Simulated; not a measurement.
# W2N: a frozen normal mode

The task, for W2N: trace the energy along mode 1.

Program: an electronic-structure code. Level of theory: DFT PBEsol, scalar-relativistic, plane waves, PAW. These are calculated values, not measurements.

### Step 1. Starting point

The structure is trigonal, space group P-3m1 (No. 164). Conventional cell: a = 2.802 Å, b = 2.802 Å, c = 17.452 Å, α = 90.00°, β = 90.00°, γ = 120.00°. W (site symmetry 3m) is surrounded by 3 N at 2.08 Å. W (site symmetry 3m) is surrounded by 1 N at 1.95 Å. Around W (site symmetry 3m) lie 3 N at 2.16 Å. N (site symmetry -3m) has 6 W at 2.16 Å in its first shell of neighbours. Around N (site symmetry 3m) lie 4 W at 1.95 to 2.08 Å.

As a file:

```
W N
1.0
     2.80246    0.00000    0.00000
    -1.40123    2.42701    0.00000
     0.00000    0.00000   17.45168
W N
6 3
Direct
  0.00000 0.00000 0.07593
  0.00000 0.00000 0.92407
  0.33333 0.66667 0.26252
  0.66667 0.33333 0.73748
  0.33333 0.66667 0.41761
  0.66667 0.33333 0.58239
  0.00000 0.00000 0.50000
  0.33333 0.66667 0.15068
  0.66667 0.33333 0.84932
```

It goes back to an entry of the Materials Project, which need not be the stable form.

It is the result of an earlier relaxation at this level (volume 13.19 Å³/atom; gap on the mesh: none (metal)).

### Step 2. Zero of energy

Reference values: F = -62670.9573 eV; pressure 0.24 GPa; largest force 0.060 eV/Å; gap on the mesh none (metal). It was computed beforehand with the settings of the runs below.

### Step 3. Next: a frozen normal mode

Mode 1 of the phonon run on this cell, counted from the lowest, is frozen in: each atom moves by x times its row below, so x is the largest displacement.

```
atom      ux      uy     uz
  W1  -0.137  -0.137  0.000
  W2  -0.137  -0.137  0.000
  W3   0.707   0.707  0.000
  W4   0.707   0.707  0.000
  W5  -0.523  -0.523  0.000
  W6  -0.523  -0.523  0.000
  N7  -0.541  -0.541  0.000
  N8  -0.348  -0.348  0.000
  N9  -0.348  -0.348  0.000
```

### Step 4. Point x = -0.260 Å

input.yaml reads:

```yaml
crystal:
  lattice:
    - [2.8024643086, 0.0, 0.0]
    - [-1.4012321543, 2.4270052845, 0.0]
    - [0.0, 0.0, 17.4516839941]
  atoms:
    - { symbol: W, position: [0.020053755, 0.0146803675, 0.0759303586] }
    - { symbol: W, position: [0.020053755, 0.0146803675, 0.9240696414] }
    - { symbol: W, position: [0.2298557198, 0.5909157961, 0.2625177094] }
    - { symbol: W, position: [0.5631890531, 0.2575824628, 0.7374822906] }
    - { symbol: W, position: [0.4098578265, 0.7226864837, 0.4176067748] }
    - { symbol: W, position: [0.7431911598, 0.3893531503, 0.5823932252] }
    - { symbol: "N", position: [0.079184434, 0.0579670289, 0.5] }
    - { symbol: "N", position: [0.3842943634, 0.7039727299, 0.1506839328] }
    - { symbol: "N", position: [0.7176276968, 0.3706393966, 0.8493160672] }
basis:
  ecutwfc: 420
kpoints:
  mp_grid: { grid: [18, 18, 4] }
hamiltonian:
  xc: pbesol
scf:
  occupations: { method: gaussian, width: 0.15 }
output:
  forces: true
  stress: true
  eigenvalues: true
```

Run with:

```bash
> dft run input.yaml --threads 2 --pin off --max-ram 5120MiB --backend cpu --events-out ev --progress --plain --runs-dir out
```

The log of the run, shortened:

```text
Warning: RAYON_NUM_THREADS=2 ignored (pool sized by the plan → 2); use --threads N
[...]
Pseudopotentials: kind: paw
Pseudopotential: W, paw, valence charge 14, recommended cutoff 420 eV (normal), W.paw
Pseudopotential: N, paw, valence charge 5, recommended cutoff 420 eV (normal), N.paw
Functional definition: PBEsol
[...]
Crystal: 9 atoms, lattice volume = 118.699 Å³
Basis set: ecut = 420 eV, 2363 PW (Γ), exchange–correlation on 40×40×240 points (8 copies of the dense FFT grid, shifted against one another)
Bands: 60, of which v1, the nominal top of the filled ones, is band 50 counted from 1 (49 counted from 0)
Symmetry: 1 space group operations
Space group: P1 (ITA 1), of the structure as read, at distance tolerance 4.9e-5 Å
k-points: 652 of 1296 (time reversal used)
[...]
SCF iter   1: F=—  HF=-62672.138370 eV  |F-HF|=—  |Δ(HF+E_count)|=         —  Δρ=2.47e-2  dr2=5.55e0  ethr=1.77e-3  ⟨swp⟩=4.7  Hψ=146877  notcnv=0
[...]
SCF iter   9: F=-62671.871316 eV  HF=-62671.871316 eV  |F-HF|=7.26e-9  |Δ(HF+E_count)|=   1.47e-8  Δρ=1.61e-6  dr2=8.95e-9  ethr=1.01e-10  ⟨swp⟩=11.0  Hψ=147926  notcnv=0
[...]
SCF converged after 9 iterations
Free energy (F): -62671.871316 eV
[...]
E sigma→0 (E₀):  -62671.840775 eV
Entropy (-TS):   -0.061083 eV (-6.787 meV/atom)
Fermi energy:    19.640738 eV
[...]
--- Forces (eV/Å), atoms counted from 1 ---
  atom   1  W      0.41719508     0.41807445     0.00968920
  atom   2  W      0.38088598     0.39093205     0.02801068
  atom   3  W     -0.94414229    -1.04682868     0.05393301
  atom   4  W     -1.07495172    -0.97155473    -0.08052283
  atom   5  W      0.75956385     0.83996923    -0.58250732
  atom   6  W      0.90799821     0.82142201     0.52727398
  atom   7  N      0.15002309     0.15640697    -0.00346965
  atom   8  N     -0.21264730    -0.28415869     0.75942886
[...]
--- Stress (GPa, compression-positive) ---
        0.163700       0.924916      -0.017987
        0.924916       0.540586       0.038541
       -0.017986       0.038541      -8.863096
  P = ⅓ Tr σ = -2.7196 GPa (-27.196 kbar)
--- Band table (eV; the first three rows and the last of 652) ---
[...]
```

Wall time 63 s (2 threads of AMD EPYC 9R45 (Zen 5), shared host); peak memory 2.9 GiB.

### Step 5. Variant: occupations.method tetrahedron_uncorrected, width left out

Changes to input.yaml since step 4:

```diff
@@ -22,6 +22,6 @@
 scf:
-  occupations: { method: gaussian, width: 0.15 }
+  occupations: { method: tetrahedron_uncorrected }
 output:
   forces: true
+  eigenvalues: true
   stress: true
-  eigenvalues: true
```

Run with:

```bash
> dft run input.yaml --threads 2 --pin off --max-ram 5120MiB --backend cpu --events-out ev --progress --plain --runs-dir out
```

The log of the run, shortened:

```text
Warning: RAYON_NUM_THREADS=2 ignored (pool sized by the plan → 2); use --threads N
[...]
Pseudopotentials: kind: paw
Pseudopotential: W, paw, valence charge 14, recommended cutoff 420 eV (normal), W.paw
Pseudopotential: N, paw, valence charge 5, recommended cutoff 420 eV (normal), N.paw
Functional definition: PBEsol
[...]
Crystal: 9 atoms, lattice volume = 118.699 Å³
Basis set: ecut = 420 eV, 2363 PW (Γ), exchange–correlation on 40×40×240 points (8 copies of the dense FFT grid, shifted against one another)
Bands: 60, of which v1, the nominal top of the filled ones, is band 50 counted from 1 (49 counted from 0)
Symmetry: 1 space group operations
Space group: P1 (ITA 1), of the structure as read, at distance tolerance 4.9e-5 Å
k-points: 652 of 1296 (time reversal used)
[...]
SCF converged after 11 iterations
Free energy (F): -62671.783089 eV
[...]
E sigma→0 (E₀):  -62671.783089 eV
Entropy (-TS):   -0.000003 eV (-0.000 meV/atom)
Fermi energy:    19.634743 eV
[...]
--- Forces (eV/Å), atoms counted from 1 ---
  atom   1  W      0.40571860     0.41857156    -0.03321110
  atom   2  W      0.38283633     0.39397676     0.07163223
  atom   3  W     -0.95528485    -1.06203720     0.08029163
  atom   4  W     -1.08923092    -0.98528148    -0.09717333
  atom   5  W      0.77003436     0.84695290    -0.59091654
  atom   6  W      0.91207790     0.83565369     0.53544568
  atom   7  N      0.15351209     0.15774305    -0.00583391
  atom   8  N     -0.19710461    -0.28275887     0.75711682
[...]
--- Stress (GPa, compression-positive) ---
        0.355911       1.068280       0.022205
        1.068280       0.751404       0.080612
        0.022205       0.080612      -9.103595
  P = ⅓ Tr σ = -2.6654 GPa (-26.654 kbar)
--- Band table (eV; the first three rows and the last of 652) ---
[...]
```

Wall time 71 s (2 threads of AMD EPYC 9R45 (Zen 5), shared host); peak memory 2.8 GiB.

| run | ending | energy change | pressure (GPa) | gap (eV) | force (eV/Å) | cycles | time |
| --- | --- | --- | --- | --- | --- | --- | --- |
| step 4 | converged | 0 | -2.7 | 0.00 | 1.45 | 9 | 63 s |
| variant | converged | +6.4 meV/atom (σ→0) | -2.7 | 0.00 | 1.47 | 11 | 71 s |

Changing the smearing moves the energy by +6.4 meV/atom (σ→0 values), and the largest force goes from 1.45 to 1.47 eV/Å. Cost: 11 SCF cycles against 9.

### Step 6. At x = 0.195 Å

input.yaml reads:

```yaml
crystal:
  lattice:
    - [2.8024643086, 0.0, 0.0]
    - [-1.4012321543, 2.4270052845, 0.0]
    - [0.0, 0.0, 17.4516839941]
  atoms:
    - { symbol: W, position: [-0.0150403163, -0.0110102757, 0.0759303586] }
    - { symbol: W, position: [-0.0150403163, -0.0110102757, 0.9240696414] }
    - { symbol: W, position: [0.4109415435, 0.7234798196, 0.2625177094] }
    - { symbol: W, position: [0.7442748768, 0.3901464862, 0.7374822906] }
    - { symbol: W, position: [0.2759399635, 0.6246518039, 0.4176067748] }
    - { symbol: W, position: [0.6092732968, 0.2913184706, 0.5823932252] }
    - { symbol: "N", position: [-0.0593883255, -0.0434752716, 0.5] }
    - { symbol: "N", position: [0.2951125607, 0.6386871192, 0.1506839328] }
    - { symbol: "N", position: [0.6284458941, 0.3053537859, 0.8493160672] }
basis:
  ecutwfc: 420
kpoints:
  mp_grid: { grid: [18, 18, 4] }
hamiltonian:
  xc: pbesol
scf:
  occupations: { method: gaussian, width: 0.15 }
output:
  forces: true
  stress: true
  eigenvalues: true
```

Run with:

```bash
> dft run input.yaml --threads 2 --pin off --max-ram 5120MiB --backend cpu --events-out ev --progress --plain --runs-dir out
```

The log of the run, shortened:

```text
[...]
SCF converged after 9 iterations
Free energy (F): -62671.559089 eV
[...]
E sigma→0 (E₀):  -62671.526086 eV
Entropy (-TS):   -0.066006 eV (-7.334 meV/atom)
Fermi energy:    19.643351 eV
[...]
--- Forces (eV/Å), atoms counted from 1 ---
  atom   1  W     -0.28677764    -0.29528349    -0.01417158
  atom   2  W     -0.31003522    -0.31257480    -0.02033530
  atom   3  W      1.14531387     1.05867881     0.03241604
  atom   4  W      0.98494273     1.09787030    -0.01308192
  atom   5  W     -0.90415070    -0.83126507    -0.28277976
  atom   6  W     -0.75542486    -0.84717941     0.31474508
  atom   7  N     -0.10427530    -0.10880115     0.00455073
  atom   8  N      0.17922851     0.12582608     0.44361589
[...]
--- Stress (GPa, compression-positive) ---
        0.152586       0.706543      -0.151437
        0.706543       0.330551       0.029211
       -0.151437       0.029211      -5.174619
  P = ⅓ Tr σ = -1.5638 GPa (-15.638 kbar)
--- Band table (eV; the first three rows and the last of 652) ---
[...]
```

Run time: 62 s. Hardware: 2 threads of AMD EPYC 9R45 (Zen 5), shared host; peak memory 2.9 GiB.

### Step 7. Point x = -0.130 Å

input.yaml reads:

```yaml
crystal:
  lattice:
    - [2.8024643086, 0.0, 0.0]
    - [-1.4012321543, 2.4270052845, 0.0]
    - [0.0, 0.0, 17.4516839941]
  atoms:
    - { symbol: W, position: [0.0100268775, 0.0073401838, 0.0759303586] }
    - { symbol: W, position: [0.0100268775, 0.0073401838, 0.9240696414] }
    - { symbol: W, position: [0.2815945266, 0.6287912314, 0.2625177094] }
    - { symbol: W, position: [0.6149278599, 0.2954578981, 0.7374822906] }
    - { symbol: W, position: [0.3715955799, 0.6946765752, 0.4176067748] }
    - { symbol: W, position: [0.7049289132, 0.3613432418, 0.5823932252] }
    - { symbol: "N", position: [0.039592217, 0.0289835144, 0.5] }
    - { symbol: "N", position: [0.3588138484, 0.6853196983, 0.1506839328] }
    - { symbol: "N", position: [0.6921471817, 0.351986365, 0.8493160672] }
basis:
  ecutwfc: 420
kpoints:
  mp_grid: { grid: [18, 18, 4] }
hamiltonian:
  xc: pbesol
scf:
  occupations: { method: gaussian, width: 0.15 }
output:
  forces: true
  stress: true
  eigenvalues: true
```

Run with:

```bash
> dft run input.yaml --threads 2 --pin off --max-ram 5120MiB --backend cpu --events-out ev --progress --plain --runs-dir out
```

The log of the run, shortened:

```text
Warning: RAYON_NUM_THREADS=2 ignored (pool sized by the plan → 2); use --threads N
[...]
Pseudopotentials: kind: paw
Pseudopotential: W, paw, valence charge 14, recommended cutoff 420 eV (normal), W.paw
Pseudopotential: N, paw, valence charge 5, recommended cutoff 420 eV (normal), N.paw
Functional definition: PBEsol
[...]
Crystal: 9 atoms, lattice volume = 118.699 Å³
Basis set: ecut = 420 eV, 2363 PW (Γ), exchange–correlation on 40×40×240 points (8 copies of the dense FFT grid, shifted against one another)
Bands: 60, of which v1, the nominal top of the filled ones, is band 50 counted from 1 (49 counted from 0)
Symmetry: 1 space group operations
Space group: P1 (ITA 1), of the structure as read, at distance tolerance 4.9e-5 Å
k-points: 652 of 1296 (time reversal used)
[...]
SCF converged after 8 iterations
Free energy (F): -62671.257987 eV
[...]
E sigma→0 (E₀):  -62671.223431 eV
Entropy (-TS):   -0.069111 eV (-7.679 meV/atom)
Fermi energy:    19.654171 eV
[...]
--- Forces (eV/Å), atoms counted from 1 ---
  atom   1  W      0.21571568     0.20487546     0.01638689
  atom   2  W      0.18923125     0.20259118     0.00147850
  atom   3  W     -0.84601921    -0.91801449    -0.02256840
  atom   4  W     -0.97251359    -0.91036328     0.00886393
  atom   5  W      0.63208820     0.69127902    -0.10891725
  atom   6  W      0.74143843     0.68879179     0.09893795
  atom   7  N      0.06548497     0.06749061    -0.00458924
  atom   8  N      0.01799617    -0.01184393     0.21805762
[...]
--- Stress (GPa, compression-positive) ---
        0.128909       0.375516      -0.160258
        0.375516       0.169748       0.006863
       -0.160258       0.006863      -2.160980
  P = ⅓ Tr σ = -0.6208 GPa (-6.208 kbar)
--- Band table (eV; the first three rows and the last of 652) ---
[...]
```

Run time: 62 s. Hardware: 2 threads of AMD EPYC 9R45 (Zen 5), shared host; peak memory 2.9 GiB.

### Step 8. At x = 0.065 Å

input.yaml reads:

```yaml
crystal:
  lattice:
    - [2.8024643086, 0.0, 0.0]
    - [-1.4012321543, 2.4270052845, 0.0]
    - [0.0, 0.0, 17.4516839941]
  atoms:
    - { symbol: W, position: [-0.0050134388, -0.0036700919, 0.0759303586] }
    - { symbol: W, position: [-0.0050134388, -0.0036700919, 0.9240696414] }
    - { symbol: W, position: [0.3592027367, 0.6856043843, 0.2625177094] }
    - { symbol: W, position: [0.69253607, 0.352271051, 0.7374822906] }
    - { symbol: W, position: [0.3142022101, 0.6526617124, 0.4176067748] }
    - { symbol: W, position: [0.6475355434, 0.3193283791, 0.5823932252] }
    - { symbol: "N", position: [-0.0197961085, -0.0144917572, 0.5] }
    - { symbol: "N", position: [0.3205930758, 0.6573401509, 0.1506839328] }
    - { symbol: "N", position: [0.6539264091, 0.3240068175, 0.8493160672] }
basis:
  ecutwfc: 420
kpoints:
  mp_grid: { grid: [18, 18, 4] }
hamiltonian:
  xc: pbesol
scf:
  occupations: { method: gaussian, width: 0.15 }
output:
  forces: true
  stress: true
  eigenvalues: true
```

Run with:

```bash
> dft run input.yaml --threads 2 --pin off --max-ram 5120MiB --backend cpu --events-out ev --progress --plain --runs-dir out
```

The log of the run, shortened:

```text
[...]
SCF converged after 8 iterations
Free energy (F): -62671.038113 eV
[...]
E sigma→0 (E₀):  -62671.003598 eV
Entropy (-TS):   -0.069030 eV (-7.670 meV/atom)
Fermi energy:    19.662409 eV
[...]
--- Forces (eV/Å), atoms counted from 1 ---
  atom   1  W     -0.09683077    -0.10485098    -0.00513194
  atom   2  W     -0.11269177    -0.10486674     0.00212104
  atom   3  W      0.55044080     0.52802986    -0.03566945
  atom   4  W      0.50532690     0.52830925     0.03908945
  atom   5  W     -0.41111551    -0.39251833     0.01656593
  atom   6  W     -0.37338303    -0.39237043    -0.01597297
  atom   7  N     -0.03232813    -0.03245997     0.00154809
  atom   8  N     -0.00773294    -0.01450992     0.04721197
[...]
--- Stress (GPa, compression-positive) ---
        0.140978       0.098887      -0.062557
        0.098887       0.143446      -0.000387
       -0.062557      -0.000387      -0.242318
  P = ⅓ Tr σ = 0.0140 GPa (0.140 kbar)
--- Band table (eV; the first three rows and the last of 652) ---
[...]
```

It took 59 s on 2 threads of AMD EPYC 9R45 (Zen 5), shared host; peak memory 2.9 GiB.

### Step 9. Changed: ecutwfc 300 eV

Changes to input.yaml since step 8:

```diff
@@ -16,3 +16,3 @@
 basis:
-  ecutwfc: 420
+  ecutwfc: "300 eV"
 kpoints:
@@ -25,3 +25,3 @@
   forces: true
+  eigenvalues: true
   stress: true
-  eigenvalues: true
```

Run with:

```bash
> dft run input.yaml --threads 2 --pin off --max-ram 5120MiB --backend cpu --events-out ev --progress --plain --runs-dir out
```

The log of the run, shortened:

```text
Warning: basis.ecutwfc = 300 eV is below the records' recommended 420 eV, and the density's cutoff is lower with it unless basis.ecutrho_ratio is high enough to keep the records' density cutoff: compare with a run at a higher cutoff
Warning: RAYON_NUM_THREADS=2 ignored (pool sized by the plan → 2); use --threads N
[...]
Pseudopotentials: kind: paw
Pseudopotential: W, paw, valence charge 14, recommended cutoff 420 eV (normal), W.paw
Pseudopotential: N, paw, valence charge 5, recommended cutoff 420 eV (normal), N.paw
Functional definition: PBEsol
[...]
Crystal: 9 atoms, lattice volume = 118.699 Å³
Basis set: ecut = 300 eV, 1345 PW (Γ), exchange–correlation on 32×32×200 points (8 copies of the dense FFT grid, shifted against one another)
Bands: 60, of which v1, the nominal top of the filled ones, is band 50 counted from 1 (49 counted from 0)
Symmetry: 1 space group operations
Space group: P1 (ITA 1), of the structure as read, at distance tolerance 4.9e-5 Å
k-points: 652 of 1296 (time reversal used)
[...]
SCF iter   8: F=-62669.942723 eV  HF=-62669.942723 eV  |F-HF|=4.79e-8  |Δ(HF+E_count)|=   1.08e-7  Δρ=5.03e-6  dr2=6.80e-8  ethr=1.01e-10  ⟨swp⟩=9.2  Hψ=156061  notcnv=0
[...]
SCF converged after 8 iterations
Free energy (F): -62669.942723 eV
[...]
E sigma→0 (E₀):  -62669.908189 eV
Entropy (-TS):   -0.069069 eV (-7.674 meV/atom)
Fermi energy:    19.668327 eV
[...]
--- Forces (eV/Å), atoms counted from 1 ---
  atom   1  W     -0.09469799    -0.10271305     0.00039232
  atom   2  W     -0.11054359    -0.10272337    -0.00339615
  atom   3  W      0.55021692     0.52762400    -0.05838533
  atom   4  W      0.50477006     0.52793319     0.06180566
  atom   5  W     -0.41015973    -0.39167814    -0.00537862
  atom   6  W     -0.37266937    -0.39153987     0.00595382
  atom   7  N     -0.03410075    -0.03423205     0.00156258
  atom   8  N     -0.00955343    -0.01620560     0.06117134
[...]
--- Stress (GPa, compression-positive) ---
        0.080589       0.097198      -0.061644
        0.097198       0.083193      -0.000388
       -0.061644      -0.000388      -0.197864
  P = ⅓ Tr σ = -0.0114 GPa (-0.114 kbar)
--- Band table (eV; the first three rows and the last of 652) ---
[...]
```

Wall time 39 s (2 threads of AMD EPYC 9R45 (Zen 5), shared host); peak memory 2 GiB.

| run | ending | energy change | pressure (GPa) | gap (eV) | force (eV/Å) | cycles | time |
| --- | --- | --- | --- | --- | --- | --- | --- |
| step 8 | converged | 0 | 0.0 | 0.00 | 0.76 | 8 | 59 s |
| variant | converged | +121.7 meV/atom | 0.0 | 0.00 | 0.76 | 8 | 39 s |

Changing the cutoff moves the energy by +121.7 meV/atom. The lower cutoff gives the higher energy: the smaller basis describes the state less well. The log warns that the cutoff is under what these potentials recommend, so the shift is basis error. Cost: 39 s against 59 s. These settings are too coarse to quote as the system's properties.

### Step 10. x = 0.228 Å

input.yaml reads:

```yaml
crystal:
  lattice:
    - [2.8024643086, 0.0, 0.0]
    - [-1.4012321543, 2.4270052845, 0.0]
    - [0.0, 0.0, 17.4516839941]
  atoms:
    - { symbol: W, position: [-0.0175470356, -0.0128453216, 0.0759303586] }
    - { symbol: W, position: [-0.0175470356, -0.0128453216, 0.9240696414] }
    - { symbol: W, position: [0.4238762452, 0.7329486784, 0.2625177094] }
    - { symbol: W, position: [0.7572095785, 0.3996153451, 0.7374822906] }
    - { symbol: W, position: [0.2663744018, 0.6176493268, 0.4176067748] }
    - { symbol: W, position: [0.5997077352, 0.2843159935, 0.5823932252] }
    - { symbol: "N", position: [-0.0692863797, -0.0507211502, 0.5] }
    - { symbol: "N", position: [0.288742432, 0.6340238613, 0.1506839328] }
    - { symbol: "N", position: [0.6220757653, 0.300690528, 0.8493160672] }
basis:
  ecutwfc: 420
kpoints:
  mp_grid: { grid: [18, 18, 4] }
hamiltonian:
  xc: pbesol
scf:
  occupations: { method: gaussian, width: 0.15 }
output:
  forces: true
  stress: true
  eigenvalues: true
```

Run with:

```bash
> dft run input.yaml --threads 2 --pin off --max-ram 5120MiB --backend cpu --events-out ev --progress --plain --runs-dir out
```

The log of the run, shortened:

```text
[...]
SCF converged after 9 iterations
Free energy (F): -62671.717962 eV
[...]
E sigma→0 (E₀):  -62671.686193 eV
Entropy (-TS):   -0.063540 eV (-7.060 meV/atom)
Fermi energy:    19.640640 eV
[...]
--- Forces (eV/Å), atoms counted from 1 ---
  atom   1  W     -0.33355434    -0.34187775    -0.02187420
  atom   2  W     -0.36134411    -0.36653273    -0.01588764
  atom   3  W      1.13459659     1.03974619     0.05538008
  atom   4  W      0.98459848     1.09967792    -0.03392039
  atom   5  W     -0.92139662    -0.84247442    -0.39934841
  atom   6  W     -0.77057011    -0.86293975     0.44357499
  atom   7  N     -0.12682268    -0.13210982     0.00397158
  atom   8  N      0.27453094     0.21564838     0.57670985
[...]
--- Stress (GPa, compression-positive) ---
        0.166133       0.836372      -0.095199
        0.836372       0.441300       0.037002
       -0.095199       0.037002      -6.973144
  P = ⅓ Tr σ = -2.1219 GPa (-21.219 kbar)
--- Band table (eV; the first three rows and the last of 652) ---
[...]
```

Wall time 60 s (2 threads of AMD EPYC 9R45 (Zen 5), shared host); peak memory 2.9 GiB.

[end of part 1 of 2]
